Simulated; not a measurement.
# TaTiSi4: a trial structure relaxed

Aim: relax a trial structure of TaTiSi4 and see where it ends.

Method: DFT PBE, scalar-relativistic, plane waves, PAW.

## (1) The starting structure

It takes space group F222 (No. 22, orthorhombic). Conventional cell: a = 4.925 Å, b = 8.487 Å, c = 8.786 Å, α = 90.00°, β = 90.00°, γ = 90.00°. Ti (site symmetry 222) is surrounded by 10 Si at 2.63 to 2.86 Å. Ta (site symmetry 222) has 10 Si at 2.63 to 2.86 Å as nearest neighbours. Si (site symmetry 2) is surrounded by 5 Si at 2.60 to 2.88 Å and 2 Ta at 2.63 Å and 3 Ti at 2.82 to 2.86 Å. Around Si (site symmetry 2) lie 5 Si at 2.60 to 2.88 Å and 2 Ti at 2.63 Å and 3 Ta at 2.82 to 2.86 Å.

Structure file:

```cif
data_structure
_symmetry_space_group_name_H-M 'P 1'
_symmetry_Int_Tables_number 1
_cell_length_a 6.1078
_cell_length_b 5.0362
_cell_length_c 4.9061
_cell_angle_alpha 75.793
_cell_angle_beta 53.067
_cell_angle_gamma 51.140
_cell_volume 91.81
loop_
_atom_site_label
_atom_site_type_symbol
_atom_site_fract_x
_atom_site_fract_y
_atom_site_fract_z
_atom_site_occupancy
Ti1 Ti 0.50000 0.50000 0.50000 1
Ta1 Ta 0.75000 0.75000 0.75000 1
Si1 Si 0.83743 0.16257 0.83743 1
Si2 Si 0.16257 0.83743 0.16257 1
Si3 Si 0.08743 0.41257 0.08743 1
Si4 Si 0.41257 0.08743 0.41257 1
```

The start is an ordering of an alloy on its end members' structure types: elements ordered on the sites of the TiSi2 type, Ti/Ta on Ti (F222, No. 22).

## (2) The guess as it stands, on a coarse mesh

input.yaml

```yaml
crystal:
  lattice:
    - [0.0, 4.24329128, 4.39311359]
    - [2.46250274, 0.0, 4.39311359]
    - [2.46250274, 4.24329128, 0.0]
  atoms:
    - { symbol: Ti, position: [0.5, 0.5, 0.5] }
    - { symbol: Ta, position: [0.75, 0.75, 0.75] }
    - { symbol: Si, position: [0.83743441, 0.16256559, 0.83743441] }
    - { symbol: Si, position: [0.16256559, 0.83743441, 0.16256559] }
    - { symbol: Si, position: [0.08743441, 0.41256559, 0.08743441] }
    - { symbol: Si, position: [0.41256559, 0.08743441, 0.41256559] }
basis:
  ecutwfc: 420
kpoints:
  mp_grid: { grid: [4, 4, 4] }
hamiltonian:
  xc: pbe
scf:
  occupations: { method: gaussian, width: 0.1 }
  lower_state_search: "off"
output:
  forces: true
  stress: true
  eigenvalues: true
```

The run is started by

```console
$ dft run input.yaml --threads 1 --pin off --max-ram 2560MiB --backend cpu --events-out ev --progress --plain --runs-dir out
```

What it wrote (excerpt; [...] marks lines left out):

```text
[...]
SCF converged after 6 iterations
Free energy (F): -14978.049622 eV
[...]
E sigma→0 (E₀):  -14978.042924 eV
Entropy (-TS):   -0.013394 eV (-2.232 meV/atom)
Fermi energy:    13.062696 eV
[...]
--- Forces (eV/Å), atoms counted from 1 ---
  atom   1  Ti     0.00000000     0.00000000     0.00000000
  atom   2  Ta     0.00000000     0.00000000     0.00000000
  atom   3  Si     0.00000000     0.54496729     0.00000000
  atom   4  Si     0.00000000    -0.54496729    -0.00000000
  atom   5  Si     0.00000000     0.05815648     0.00000000
  atom   6  Si     0.00000000    -0.05815648     0.00000000
[...]
--- Stress (GPa, compression-positive) ---
       -9.110961       0.000000       0.000000
        0.000000      -8.276475       0.000000
        0.000000       0.000000      -8.349206
  P = ⅓ Tr σ = -8.5789 GPa (-85.789 kbar)
--- Band table (eV; the first three rows and the last of 18) ---
  k-point 0: bands = ["-54.8581", "-43.7663", "-21.4354", "-21.4345", "-21.3880", "-20.1110", "-20.0852", "-19.9905", "0.3229", "5.6588", "6.6218", "7.4177", "7.6169", "8.4520", "8.7487", "10.0948", "10.0949", "10.5935", "10.6705", "11.1871", "11.4097", "14.6459", "15.2368", "15.4816", [...]
[...]
```

It took 4.6 s on 1 thread of Arm Neoverse V2, shared host; peak memory 0.34 GiB.

From the probe: pressure -8.6 GPa, largest force 0.54 eV/Å, gap on this mesh none (metal). A cheap, loose relaxation comes first.

[end of part 1 of 4]
